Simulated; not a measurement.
**Mo (P6/mmm): equation of state with a fit**

Wanted for Mo (P6/mmm): an equation of state with a fit.

Computed with an electronic-structure code, driven from Python. Level of theory: DFT LDA, plane waves, PAW.

## 1. The structure

Symmetry: P6/mmm, No. 191, hexagonal system. The conventional cell has a = 2.736 Å, b = 2.736 Å, c = 2.555 Å, α = 90.00°, β = 90.00°, γ = 120.00°. Mo (site symmetry 6/mmm) is surrounded by 8 Mo at 2.56 to 2.74 Å.

The script holds or builds the structure itself.

## 2. Script

eos_mo.py

```python
import dft as az
from ase.eos import EquationOfState
from ase.units import GPa
import numpy as np

vectors0 = np.array([
    [2.7355104, 0.0, 0.0],
    [-1.3677552, 2.3690215, 0.0],
    [0.0, 0.0, 2.5551807],
])
sites = [
    ("Mo", (0.0, 0.0, 0.5)),
]


def make_crystal(cell):
    crystal = az.Crystal(lattice=az.Lattice.of(cell))
    for symbol, position in sites:
        crystal = crystal.atom(symbol, position)
    return crystal


def main() -> None:
    volumes, energies = [], []
    for scale in np.linspace(0.94, 1.06, 7):
        cell = vectors0 * scale ** (1 / 3)
        model = (
            make_crystal(cell).calculation()
            .mixing("msr1", beta=0.1)
            .functional(az.Functional.LDA)
            .basis(20 * az.Ry)
            .scf(tolerance=1e-07)
            .occupations(az.OccupationsMethod.GAUSSIAN)
            .kpoints(10, 10, 9)
        )
        summary = model.run(threads=1, backend="cpu").report
        volumes.append(abs(np.linalg.det(cell)) / len(sites))
        energies.append(summary["free_energy_ev"] / len(sites))
        print(f"V = {volumes[-1]:8.4f} A^3/atom  F = {energies[-1]:.5f} eV/atom")

    eos = EquationOfState(volumes, energies, eos="vinet")
    v0, e0, bulk = eos.fit()
    print(f"V0 = {v0:.4f} A^3/atom, E0 = {e0:.5f} eV/atom, B = {bulk / GPa:.1f} GPa")


if __name__ == "__main__":
    main()
```

## 3. The calls as engine input

The package turns the script's settings into the engine's input (first run):

```yaml
crystal:
  lattice:
    - [2.679667988086949, 0.0, 0.0]
    - [-1.3398339940434745, 2.3206605526485027, 0.0]
    - [0.0, 0.0, 2.5030195189781046]
  atoms:
    - { symbol: Mo, position: [0.0, 0.0, 0.5] }
basis:
  ecutwfc: 272.11386245988
kpoints:
  mp_grid:
    grid: [10, 10, 9]
hamiltonian:
  xc: lda
scf:
  convergence:
    dr2_threshold: 1.0e-07
  mixing:
    algorithm: msr1
    beta: 0.1
  occupations:
    method: gaussian
```

## 4. Running it

On the command line:

```bash
$ python eos_mo.py
```

Standard output:

```text
DeckWarning: basis.ecutwfc = 272.11386245988 eV is below the records' recommended 420 eV, and the density's cutoff is lower with it unless basis.ecutrho_ratio is high enough to keep the records' density cutoff: compare with a run at a higher cutoff
V =  15.5653 A^3/atom  F = -4841.73578 eV/atom
V =  15.8965 A^3/atom  F = -4841.74564 eV/atom
V =  16.2276 A^3/atom  F = -4841.74627 eV/atom
V =  16.5588 A^3/atom  F = -4841.72997 eV/atom
V =  16.8900 A^3/atom  F = -4841.71177 eV/atom
V =  17.2212 A^3/atom  F = -4841.68121 eV/atom
V =  17.5523 A^3/atom  F = -4841.64514 eV/atom
V0 = 16.0098 A^3/atom, E0 = -4841.74697 eV/atom, B = 273.6 GPa
```

(Warnings from the package without file and line.)

It took 3.7 s on 1 thread of Arm Neoverse V2, shared host; peak memory 0.31 GiB.

## 5. What changed from run to run

The engine's inputs for some of the other runs:

Run 2, against run 1:

```diff
@@ -3,3 +3,3 @@
-    - [2.679667988086949, 0.0, 0.0]
-    - [-1.3398339940434745, 2.3206605526485027, 0.0]
-    - [0.0, 0.0, 2.5030195189781046]
+    - [2.6985395111746295, 0.0, 0.0]
+    - [-1.3492697555873148, 2.3370037710593925, 0.0]
+    - [0.0, 0.0, 2.520646997774473]
```

Run 4, against run 1:

```diff
@@ -3,3 +3,3 @@
-    - [2.679667988086949, 0.0, 0.0]
-    - [-1.3398339940434745, 2.3206605526485027, 0.0]
-    - [0.0, 0.0, 2.5030195189781046]
+    - [2.7355104, 0.0, 0.0]
+    - [-1.3677552, 2.3690215, 0.0]
+    - [0.0, 0.0, 2.5551807]
```

Run 6, against run 1:

```diff
@@ -3,3 +3,3 @@
-    - [2.679667988086949, 0.0, 0.0]
-    - [-1.3398339940434745, 2.3206605526485027, 0.0]
-    - [0.0, 0.0, 2.5030195189781046]
+    - [2.7715080860078944, 0.0, 0.0]
+    - [-1.3857540430039472, 2.4001964105771822, 0.0]
+    - [0.0, 0.0, 2.588805354664823]
```

## 6. Run by run

One row for each of the 7 runs:

```csv
run,volume (Å³/atom),energy from run 3 (meV/atom),SCF cycles,CPU time (s)
1,15.565,10.49,6,0.38
2,15.896,0.64,6,0.34
3,16.228,0.00,6,0.33
4,16.559,16.30,6,0.35
5,16.890,34.51,6,0.33
6,17.221,65.06,6,0.36
7,17.552,101.14,6,0.36
```

Energies are free energies F = E - TS of the smeared occupations. 

## 7. Summary of results

```
                      quantity            value
                 runs compared                7
               range of energy  101.14 meV/atom
lowest point, volume (Å³/atom)           16.228
```

**Reading.** Runs 1, 2, 3, 4, 5, 6, 7: each has a cutoff under the recommended one, so what rests on them isn't a property of the system. The curve has its lowest point inside the range, at 16.228. The ends stand 10.5 and 101 meV/atom above it. Reading the output:
- These settings explore the input space; cutoff and mesh may be short of convergence.
- The cutoff lies under the one recommended for these potentials.
- No spin polarisation was allowed.
- Shape and fractional positions are held along the curve, so the bulk modulus is an upper value where they are free to relax.
- For a metal this k-point mesh is coarse: forces and stresses can move by several per cent on a finer one, and energies by some meV an atom.
- This isn't the structure that Mo takes at ambient conditions. The structure needn't be the phase that is stable at ambient conditions.
